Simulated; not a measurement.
## MgSn under changes of volume

One of the cells (24.174 Å³/atom); the others are scaled copies at fixed shape and fractional positions:

```xyz
2
Lattice="3.4730 0.0000 0.0000 -1.7365 3.0077 0.0000 0.0000 0.0000 4.6284" Properties=species:S:1:pos:R:3 pbc="T T T"
Sn    1.7365    1.0026    2.3142
Mg    0.0000    0.0000    0.0000
```

The cell comes from a database or a generator and needn't be the stable form of this composition.

* Program: an electronic-structure code
* Functional: PBE
* Potentials or basis: all-electron LAPW, scalar-relativistic
* Cutoff: 175 eV (chosen from the basis error)
* Basis error allowed: 0.0005 eV/atom
* k mesh: 9 × 9 × 6
* Occupations: fermi-dirac, width 0.05 eV
* Spin: no spin polarisation

| volume (Å³/atom) | energy over the lowest point (meV/atom) | pressure (GPa) |
| --- | --- | --- |
| 22.723 | ? | ? |
| 23.207 | 18.82 | 3.6 |
| 23.690 | 9.60 | 2.5 |
| 24.174 | 3.59 | 1.5 |
| 24.657 | 0.48 | 0.6 |
| 25.141 | 0.00 | -0.3 |
| 25.624 | 1.92 | -1.0 |

Problem. What does the run at 22.723 Å³/atom give?

Solution. Energy over the lowest point 31.60 meV/atom; pressure 4.9 GPa.

Worked out: A Birch-Murnaghan fit of order 3 (a polynomial in V^(-2/3)) to the other rows has its minimum at 24.99 Å³/atom with B0 = V·E''(V) = 42 GPa and B' = 4.0 at fixed shape and positions, which overstates the stiffness. It gives 31.60 meV/atom at 22.723 Å³/atom, against the run's 31.60, and -dE/dV = 4.9 GPa, against 4.9.

Energies are extrapolated to zero smearing.

Run times: 7 timed runs behind this (PBE single point; inputs of 2 atoms) took 14 to 16 s of wall time each (median 15 s), on one thread of Arm Neoverse V1. Launch command: `dft run input.yaml --threads 1 --pin off --max-ram 3072MiB --backend cpu --events-out ev --progress --plain --runs-dir out`. The hosts were shared, and the program was a development build.
